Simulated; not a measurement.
# Bi: stress in a strained cell

Aim: deform Bi (zz strain of +2 %) and compute stress, forces and field gradients with LAPW, PAW and all-electron datasets made for the crystal.

Computed with an electronic-structure code (DFT PBEsol, scalar-relativistic, unless a step's input says otherwise).

## (1) The system as given

The structure is monoclinic, space group C2/m (No. 12). The conventional cell has a = 6.673 Å, b = 6.111 Å, c = 3.300 Å, α = 90.00°, β = 110.41°, γ = 90.00°. Around Bi (site symmetry m) lie 6 Bi at 3.15 to 3.31 Å.

Coordinates:

```cif
data_structure
_symmetry_space_group_name_H-M 'P 1'
_symmetry_Int_Tables_number 1
_cell_length_a 4.5240
_cell_length_b 4.5240
_cell_length_c 3.3001
_cell_angle_alpha 104.904
_cell_angle_beta 104.904
_cell_angle_gamma 84.968
_cell_volume 63.06
loop_
_atom_site_label
_atom_site_type_symbol
_atom_site_fract_x
_atom_site_fract_y
_atom_site_fract_z
_atom_site_occupancy
Bi1 Bi 0.25180 0.25180 0.14900 1
Bi2 Bi 0.74820 0.74820 0.85100 1
```

Atoms are numbered in the order of the input: Bi1, Bi2.

## (2) After the deformation

Space group C2/m before, C2/m after.

## (3) Full-potential LAPW

input.yaml

```yaml
crystal:
  lattice:
    - [3.33628, -3.0554, 0.0]
    - [3.33628, 3.0554, 0.0]
    - [-1.15098, 0.0, 3.1547682]
  atoms:
    - { symbol: Bi, position: [0.2518, 0.2518, 0.149] }
    - { symbol: Bi, position: [0.7482, 0.7482, 0.851] }
kpoints:
  mp_grid: { grid: [8, 8, 11] }
  band_path:
    path:
      - [0.0, 0.0, 0.0]
      - [-0.4875866677, 0.4875866677, 0.0]
      - [-0.5124133323, -0.4875866677, 0.0]
      - [-0.5, -0.5, 0.0]
      - [0.0, 0.0, 0.0]
      - [-0.5, -0.5, 0.5]
      - [-0.6742125916, -0.3257874084, 0.5]
      - [-0.3257874084, 0.3257874084, 0.5]
      - [0.0, 0.0, 0.5]
    npoints: 5
scf:
  occupations: { method: fermi_dirac, width: 0.05 }
hamiltonian:
  xc: pbesol
  pseudopotentials: { kind: all_electron, lapw: { basis_error: 0.00025 } }
output:
  forces: true
  stress: true
  eigenvalues: true
```

Run with:

```
> dft run input.yaml --threads 1 --pin off --max-ram 3072MiB --backend cpu --events-out ev --progress --plain --runs-dir out
```

Standard output, cut to the lines that bear on the results:

```text
LAPW: plane waves up to 7.767 Å⁻¹, error target 2.5e-4 eV per atom; small_component_spin mean_spin; Bi in spheres of 1.580 Å, 37 of its electrons in bands, Dirac shells []
[...]
Pseudopotentials: kind: all_electron
Pseudopotential: Bi, LAPW, valence charge 37, Koelling and Harmon's equation, gaussian nucleus
Functional definition: PBEsol
[...]
Crystal: 2 atoms, lattice volume = 64.317 Å³
Basis set: ecut = 229.8136231709334 eV, 509 PW (Γ), exchange–correlation at level 2
Bands: 45, of which v1, the nominal top of the filled ones, is band 37 counted from 1 (36 counted from 0)
Symmetry: 4 space group operations
Space group: C2/m (ITA 12), of the structure as read, at distance tolerance 4.0e-5 Å
k-points: 201 of 704
[...]
SCF iter   1: F=—  HF=-1171102.886968 eV  |F-HF|=—  |Δ(HF+E_count)|=         —  Δρ=7.05e-3  dr2=2.39e-2  ethr=3.21e-5  ⟨swp⟩=3.1  Hψ=57272  notcnv=0
[...]
SCF iter   7: F=-1171102.875858 eV  HF=-1171102.875858 eV  |F-HF|=2.79e-9  |Δ(HF+E_count)|=   4.40e-8  Δρ=1.68e-6  dr2=2.21e-9  ethr=3.11e-11  ⟨swp⟩=2.9  Hψ=26672  notcnv=0
[...]
NSCF: frozen V_eff on 41 k-points
SCF converged after 7 iterations
Free energy (F): -1171102.875858 eV
[...]
E sigma→0 (E₀):  -1171102.871758 eV
Entropy (-TS):   -0.008202 eV (-4.101 meV/atom)
Fermi energy:    14.916031 eV
[...]
--- Forces (eV/Å), atoms counted from 1 ---
  atom   1  Bi    -0.06307285    -0.00000000    -0.05976336
  atom   2  Bi     0.06307285     0.00000000     0.05976336
[...]
--- Stress (GPa, compression-positive) ---
        1.091510       0.000000       0.175357
        0.000000      -0.448897      -0.000000
        0.175357      -0.000000      -0.522090
  P = ⅓ Tr σ = 0.0402 GPa (0.402 kbar)
--- Band table (eV; the first three rows and the last of 201) ---
[...]
```

Wall time 1.8 min (1 thread of Arm Neoverse V1, shared host); peak memory 0.87 GiB.

Read from it: pressure 0.04 GPa; no gap; largest force 0.087 eV/Å.

## (4) PAW on the default files

input.yaml

```yaml
crystal:
  lattice:
    - [3.33628, -3.0554, 0.0]
    - [3.33628, 3.0554, 0.0]
    - [-1.15098, 0.0, 3.1547682]
  atoms:
    - { symbol: Bi, position: [0.2518, 0.2518, 0.149] }
    - { symbol: Bi, position: [0.7482, 0.7482, 0.851] }
kpoints:
  mp_grid: { grid: [8, 8, 11] }
scf:
  occupations: { method: fermi_dirac, width: 0.05 }
hamiltonian:
  xc: pbesol
  pseudopotentials: { kind: paw }
output:
  forces: true
  stress: true
  eigenvalues: true
  efg: { contact_densities: true }
```

Run with:

```
> dft run input.yaml --threads 1 --pin off --max-ram 3072MiB --backend cpu --events-out ev --progress --plain --runs-dir out
```

Standard output, cut to the lines that bear on the results:

```text
Bi: output.efg is read without spin–orbit coupling, which moves field gradients at and beside such atoms by some per cent and up to a factor of two; PAW files take it under magnetization.noncollinear and magnetization.spin_orbit
[...]
Pseudopotentials: kind: paw
Pseudopotential: Bi, paw, valence charge 15, recommended cutoff 420 eV (normal)
[... 1 set-up line as earlier in the session ...]
[...]
Crystal: 2 atoms, lattice volume = 64.317 Å³
Basis set: ecut = 420 eV, 1269 PW (Γ), exchange–correlation on 64×64×48 points (8 copies of the dense FFT grid, shifted against one another)
Bands: 19, of which v1, the nominal top of the filled ones, is band 15 counted from 1 (14 counted from 0)
[... 2 set-up lines as earlier in the session ...]
k-points: 201 of 704
[...]
  atom   1  Bi    -0.06334998    -0.00000000    -0.06010472
  atom   2  Bi     0.06334998     0.00000000     0.06010472
[...]
--- Stress (GPa, compression-positive) ---
        1.070411       0.000000       0.173259
        0.000000      -0.469586      -0.000000
        0.173259      -0.000000      -0.541188
  P = ⅓ Tr σ = 0.0199 GPa (0.199 kbar)
--- PAW observables at the nuclei: V_zz in 10²¹ V/m², potentials from the cell's mean, atoms counted from 1 ---
  atom   1  Bi V_zz =   -12.914128   η = 0.1104   by run symmetry: allowed
            electrostatic potential = -17832.322862 V   contact ρ = 17883935.954373 e/Å³
  atom   2  Bi V_zz =   -12.914128   η = 0.1104   by run symmetry: allowed
            electrostatic potential = -17832.322862 V   contact ρ = 17883935.954373 e/Å³
--- Band table (eV; the first three rows and the last of 201) ---
  k-point 0: bands = ["-12.0059", "-11.9320", "-11.8903", "-11.8898", "-11.7898", "-11.7505", "-11.7357", "-11.7312", "-11.6853", "-11.5819", "-2.4788", "2.0456", "7.8138", "8.0335", "13.6917", "14.4811", "14.7081", "15.0063", "15.1870"]
[...]
```

It took 15 s on 1 thread of Arm Neoverse V1, shared host; peak memory 0.5 GiB.

Read from it: pressure 0.02 GPa; no gap; largest force 0.087 eV/Å; Vzz Bi1 -12.91 (η = 0.11) (10²¹ V/m²).

## (5) Datasets made for this crystal

input.yaml: that of step 4 with these lines changed.

```diff
@@ -14,3 +14,3 @@
   xc: pbesol
-  pseudopotentials: { kind: paw }
+  pseudopotentials: { kind: all_electron, datasets: crystal }
 output:
```

Run with:

```
> dft run input.yaml --threads 1 --pin off --max-ram 3072MiB --backend cpu --events-out ev --progress --plain --runs-dir out
```

Standard output, cut to the lines that bear on the results:

```text
[...]
Bi: output.efg is read without spin–orbit coupling, which moves field gradients at and beside such atoms by some per cent and up to a factor of two; PAW files take it under magnetization.noncollinear and magnetization.spin_orbit
[...]
[... 1 set-up line as earlier in the session ...]
Pseudopotential: Bi, paw, valence charge 15, recommended cutoff 260 eV (normal), Koelling and Harmon's equation, gaussian nucleus
[... 1 set-up line as earlier in the session ...]
[...]
Crystal: 2 atoms, lattice volume = 64.317 Å³
Basis set: ecut = 260 eV, 609 PW (Γ), exchange–correlation on 48×48×36 points (8 copies of the dense FFT grid, shifted against one another)
Bands: 19, of which v1, the nominal top of the filled ones, is band 15 counted from 1 (14 counted from 0)
[... 2 set-up lines as earlier in the session ...]
k-points: 201 of 704
[...]
  atom   1  Bi    -0.06308190    -0.00000000    -0.05976895
  atom   2  Bi     0.06308190     0.00000000     0.05976895
[...]
--- Stress (GPa, compression-positive) ---
        1.091581       0.000000       0.175594
        0.000000      -0.448494      -0.000000
        0.175594      -0.000000      -0.521940
  P = ⅓ Tr σ = 0.0404 GPa (0.404 kbar)
--- PAW observables at the nuclei: V_zz in 10²¹ V/m², potentials from the cell's mean, atoms counted from 1 ---
  atom   1  Bi V_zz =   -12.955822   η = 0.1093   by run symmetry: allowed
            electrostatic potential = -17829.091392 V   contact ρ = 17871090.511114 e/Å³
  atom   2  Bi V_zz =   -12.955822   η = 0.1093   by run symmetry: allowed
            electrostatic potential = -17829.091392 V   contact ρ = 17871090.511114 e/Å³
--- Band table (eV; the first three rows and the last of 201) ---
  k-point 0: bands = ["-8.0268", "-7.9514", "-7.9109", "-7.9092", "-7.8086", "-7.7716", "-7.7546", "-7.7523", "-7.7061", "-7.6033", "1.5089", "6.0340", "11.8011", "12.0196", "17.6796", "18.4673", "18.6950"]
[...]
```

Run time: 24 s. Hardware: 1 thread of Arm Neoverse V1, shared host; peak memory 0.64 GiB.

Result: pressure 0.04 GPa; no gap; largest force 0.087 eV/Å; Vzz Bi1 -12.96 (η = 0.11) (10²¹ V/m²).

## (6) Stress and forces compared

Stress (GPa, compression positive):

```csv
method,xx,yy,zz,yz,xz,xy
LAPW,1.09,-0.45,-0.52,0.00,0.18,0.00
PAW,1.07,-0.47,-0.54,0.00,0.17,0.00
crystal datasets,1.09,-0.45,-0.52,0.00,0.18,0.00
```

Forces (eV/Å):

```csv
atom,LAPW x,LAPW y,LAPW z,PAW x,PAW y,PAW z,crystal datasets x,crystal datasets y,crystal datasets z
Bi1,-0.063,0.000,-0.060,-0.063,0.000,-0.060,-0.063,0.000,-0.060
Bi2,0.063,0.000,0.060,0.063,0.000,0.060,0.063,0.000,0.060
```

| method | pressure (GPa) | largest force (eV/Å) | Vzz Bi1 (10²¹ V/m²) | SCF cycles, all passes |
| --- | --- | --- | --- | --- |
| LAPW | 0.04 | 0.087 | – | 7 |
| PAW | 0.02 | 0.087 | -12.91 | 6 |
| crystal datasets | 0.04 | 0.087 | -12.96 | 7 |

## (7) Outcome

| quantity | value |
| --- | --- |
| pressure | LAPW 0.04, PAW 0.02, crystal datasets 0.04 GPa |
| largest shear or deviatoric stress (LAPW) | 1.05 GPa |

**Reading.** The largest part of the stress beyond the pressure is 1.05 GPa in size, in the xx component; the atoms are carried along and not relaxed. No run of the undeformed cell stands beside it, so the pressure holds what the given cell had before the change. PAW: stress within 0.02 GPa of LAPW, forces within 1 meV/Å. Crystal datasets: stress within 0.01 GPa of LAPW, forces within 1 meV/Å. Spin-orbit coupling is left out, though the cell holds Bi; in elements this heavy it can shift bands and gaps by tenths of an eV.
